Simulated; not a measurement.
The system is TeAs.

```
CELL_PARAMETERS angstrom
0.00000 2.96767 2.96767
2.96767 0.00000 2.96767
2.96767 2.96767 0.00000
ATOMIC_POSITIONS crystal
Te 0.50000 0.50000 0.50000
As 0.00000 0.00000 0.00000
```

The cell comes from a database or a generator and needn't be the stable form of this composition.

| Quantity | Value |
| --- | --- |
| Program | unnamed code |
| Task | relaxation of cell and atoms |
| Functional | LDA |
| Potentials or basis | built-in PAW |
| Cutoff | 420 eV (not typed: the program's choice for these potentials) |
| k mesh | 8 × 8 × 8 |
| Occupations | fermi-dirac, width 0.05 eV |
| Spin | no spin polarisation |

At the start: volume 26.14 Å³/atom.

Q: How do energy, volume and symmetry change on relaxing?

A: It ends after 5 steps and the volume is 24.62 Å³/atom (-5.8 %); space group Fm-3m (No. 225, to 0.05 Å).

Step by step:
```csv
step,energy change (eV),largest force (eV/Å),volume (Å³)
1,0.0000,0.0000,52.27
2,-0.0104,0.0000,46.80
3,-0.0401,0.0000,49.47
4,-0.0404,0.0000,49.24
5,-0.0397,0.0000,49.24
```

Final structure:
```
Te As
1.0
     0.00000    2.90903    2.90903
     2.90903    0.00000    2.90903
     2.90903    2.90903    0.00000
Te As
1 1
Cartesian
  2.9090 2.9090 2.9090
  0.0000 0.0000 0.0000
```

Caveat: the plane-wave basis is chosen anew once the cell has moved, so the energies of steps on either side of that aren't comparable; the PAW data sets come from PBE, with cores solved anew for the run's functional, which leaves a small shift of forces and pressure.

The LDA cell relaxation behind this (2 atoms in its input) needed 4.5 s (wall time) on 2 threads of Arm Neoverse V2, with a peak memory of 0.34 GiB. The command was `dft run input.yaml --threads 2 --pin off --max-ram 5632MiB --backend cpu --events-out ev --progress --plain --runs-dir out`. The host was shared with other jobs. The program was a development build.
